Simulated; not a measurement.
# AsBr− (doublet): from Hartree-Fock to the top rungs at distance As1–Br2 = 2.233 Å, aug-cc-pVDZ, part 2 of 2

Gaussian basis; aug-cc-pVDZ, core rule «outside noble gas», up to 28 orbitals frozen. The steps go on from the part before.

## (12) CASSCF and MRCISD+Q(relaxed), 13 electrons in 8 orbitals

The input, in.yaml:

```yaml
crystal:
  periodic: [false, false, false]
  atoms:
    - {symbol: As, position_ang: [0.000000, 0.000000, 0.000000]}
    - {symbol: Br, position_ang: [0.000000, 0.000000, 2.233000]}
basis:
  gaussian: {orbitals: aug-cc-pVDZ}
total_charge: -1
magnetization: {spin_polarized: false, initial_magnetization: 1}
correlation: {method: fic_mrcisd_q_relaxed, electrons: outside_noble_gas, active_space: {window: {electrons: 13, orbitals: 8}, shells: [{species: As, l: s, shell: 4}, {species: As, l: p, shell: 4}, {species: Br, l: s, shell: 4}, {species: Br, l: p, shell: 4}]}}
```

Started as:

```sh
dft run in.yaml --threads 1 --pin off --events-out ev --progress --plain --max-ram 2393MiB
```

Standard output (excerpt; [...] marks lines left out):

```text
Functional definition: HF
  name "HF"
  cite "Fock, Z. Phys. 61, 126 (1930) doi:10.1007/BF01340294"
  parent pbe
[...]
1274 factors; integrals over basis functions are off by at most 2.3e-7 eV
[...]
mean field -130793.88102703 eV, -4806.5864724667 hartree, gradient 2.4e-6 eV, S^2 0.750000; 6 other end points of the search recorded, 0 dependent functions left out
reference -130793.88102703 eV, -4806.5864724667 hartree; 35, 34 occupied and 37, 38 virtual orbitals, 1274 factors
state -130794.25822563 eV, -4806.6003342596 hartree
contracted CI cycle   1: correlation 0.00000000 eV, 0.0000000000 hartree, residual 1.82e1 eV
contracted CI cycle   2: correlation -5.49106838 eV, -0.2017930409 hartree, residual 3.26e0 eV
contracted CI cycle   3: correlation -5.69399493 eV, -0.2092504543 hartree, residual 8.22e-1 eV
contracted CI cycle   4: correlation -5.70656604 eV, -0.2097124340 hartree, residual 3.13e-1 eV
contracted CI cycle   5: correlation -5.70844099 eV, -0.2097813371 hartree, residual 1.10e-1 eV
contracted CI cycle   6: correlation -5.70866568 eV, -0.2097895943 hartree, residual 3.79e-2 eV
contracted CI cycle   7: correlation -5.70869481 eV, -0.2097906648 hartree, residual 1.17e-2 eV
contracted CI cycle   8: correlation -5.70869766 eV, -0.2097907695 hartree, residual 3.81e-3 eV
contracted CI cycle   9: correlation -5.70869799 eV, -0.2097907816 hartree, residual 1.29e-3 eV
state -130794.25822563 eV, -4806.6003342596 hartree; corrected -130800.61396598 eV, -4806.8339034091 hartree
Total energy: -130800.61396598 eV, -4806.8339034091 hartree
Checks for a lower state left out: starts, orbital_swaps
```

Wall time 9 s (1 thread of AMD EPYC 9R45, shared host).

From the report: 56 determinants; active occupations 2.00, 2.00, 2.00, 2.00, 2.00, 1.98, 1.00, 0.03.

## (13) CASSCF and NEVPT2, 13 electrons in 8 orbitals

The input, in.yaml:

```yaml
crystal:
  periodic: [false, false, false]
  atoms:
    - {symbol: As, position_ang: [0.000000, 0.000000, 0.000000]}
    - {symbol: Br, position_ang: [0.000000, 0.000000, 2.233000]}
basis:
  gaussian: {orbitals: aug-cc-pVDZ}
total_charge: -1
magnetization: {spin_polarized: false, initial_magnetization: 1}
correlation: {method: sc_nevpt2, electrons: outside_noble_gas, active_space: {window: {electrons: 13, orbitals: 8}, shells: [{species: As, l: s, shell: 4}, {species: As, l: p, shell: 4}, {species: Br, l: s, shell: 4}, {species: Br, l: p, shell: 4}]}}
```

Launched as before.

Standard output (excerpt; [...] marks lines left out):

```text
Functional definition: HF
  name "HF"
  cite "Fock, Z. Phys. 61, 126 (1930) doi:10.1007/BF01340294"
  parent pbe
[...]
1274 factors; integrals over basis functions are off by at most 2.3e-7 eV
[...]
mean field -130793.88102703 eV, -4806.5864724667 hartree, gradient 2.4e-6 eV, S^2 0.750000; 6 other end points of the search recorded, 0 dependent functions left out
reference -130793.88102703 eV, -4806.5864724667 hartree; 35, 34 occupied and 37, 38 virtual orbitals, 1274 factors
state -130794.25822563 eV, -4806.6003342596 hartree
state -130794.25822563 eV, -4806.6003342596 hartree; corrected -130799.23781526 eV, -4806.7833308033 hartree
Total energy: -130799.23781526 eV, -4806.7833308033 hartree
Checks for a lower state left out: starts, orbital_swaps
```

It took 7.5 s on 1 thread of AMD EPYC 9R45, shared host.

From the report: 56 determinants; active occupations 2.00, 2.00, 2.00, 2.00, 2.00, 1.98, 1.00, 0.03.

## (14) How many determinants matter

Natural occupations of the CASSCF valence state about the gap (report; correlated orbitals 3 to 8): 1.999, 1.997, 1.996, 1.980, 1.003, 0.027. The count of effectively unpaired electrons, Σ n²(2 − n)², is 1.00; a single determinant of this spin has 1.

## (15) The ladder

The yardstick is UCCSDT(Q), where the cluster series has nearly closed. Rows without a time come out of other runs: HF, MP2 and CCSD of CCSD(T), CCSDT of CCSDT(Q), CASSCF and MRCISD of the multireference runs. The times of RCCSD(T), UCCSD(T) include forces.

```csv
method,energy from the lowest RHF (meV),from UCCSDT(Q) (meV),time
RHF,0.0,+6828.8,
UHF,-102.1,+6726.7,
RMP2,-5951.0,+877.8,
UMP2,-5932.5,+896.3,
CISD,-5981.2,+847.6,9.5 s
RCCSD,-6574.0,+254.8,
UCCSD,-6578.6,+250.2,
RCCSD(T),-6788.5,+40.3,16 s
UCCSD(T),-6790.0,+38.8,32 s
BCCD(T),-6789.0,+39.8,12 s
RCCSDT,-6810.5,+18.3,
UCCSDT,-6812.7,+16.1,
RCCSDT(Q),-6825.9,+2.9,57 s
UCCSDT(Q),-6828.8,0,66 s
CASSCF pair,-244.5,+6584.3,
NEVPT2 pair,-5958.7,+870.1,17 s
MRCISD pair,-6031.5,+797.3,
MRCISD+Q pair,-6711.2,+117.6,18 s
CASSCF valence,-377.3,+6451.5,
NEVPT2 valence,-5356.9,+1471.9,7.5 s
MRCISD valence,-6079.5,+749.3,
MRCISD+Q valence,-6723.9,+104.9,8.5 s
MRCISD+Q(relaxed) valence,-6733.0,+95.8,9 s
```

Among the levels timed on like hardware and quicker than the yardstick, those that no quicker one beats, quickest first: NEVPT2 valence (7.5 s, +1471.9 meV); MRCISD+Q valence (8.5 s, +104.9 meV); MRCISD+Q(relaxed) valence (9 s, +95.8 meV); BCCD(T) (12 s, +39.8 meV); UCCSD(T) (32 s, +38.8 meV); RCCSDT(Q) (57 s, +2.9 meV).

## (16) Outcome

What follows sums up all 2 parts.

| quantity | value |
| --- | --- |
| UCCSDT(Q) below the RHF energy | -6.8288 eV |
| RMP2 from UCCSDT(Q) | +877.8 meV |
| UMP2 from UCCSDT(Q) | +896.3 meV |
| RCCSD from UCCSDT(Q) | +254.8 meV |
| RCCSD(T) from UCCSDT(Q) | +40.3 meV |
| UCCSD(T) from UCCSDT(Q) | +38.8 meV |
| RCCSDT(Q) from UCCSDT(Q) | +2.9 meV |
| NEVPT2 pair from UCCSDT(Q) | +870.1 meV |
| MRCISD+Q pair from UCCSDT(Q) | +117.6 meV |
| NEVPT2 valence from UCCSDT(Q) | +1471.9 meV |
| levels within 1 kcal/mol (43 meV) | RCCSD(T), UCCSD(T), BCCD(T), RCCSDT, UCCSDT, RCCSDT(Q) |
| T1 diagnostic | 0.018 |
| effectively unpaired electrons | 1.00 |

RCCSD(T) misses by +40.3 meV, 0.6 % of the correlation energy. One determinant dominates. Of the multireference levels listed MRCISD+Q(relaxed) valence comes nearest in total energy (+95.8 meV), which doesn't show that its space is the better one. These misses are within one basis, not against nature; the frozen cores of restricted and unrestricted runs differ, which can shift their rows.

For cost: RCCSDT(Q) gets within 2.9 meV in 57 s, where UCCSDT(Q) took 66 s; the quickest level in the cost chart, NEVPT2 valence, takes 7.5 s and misses by 1471.9 meV.
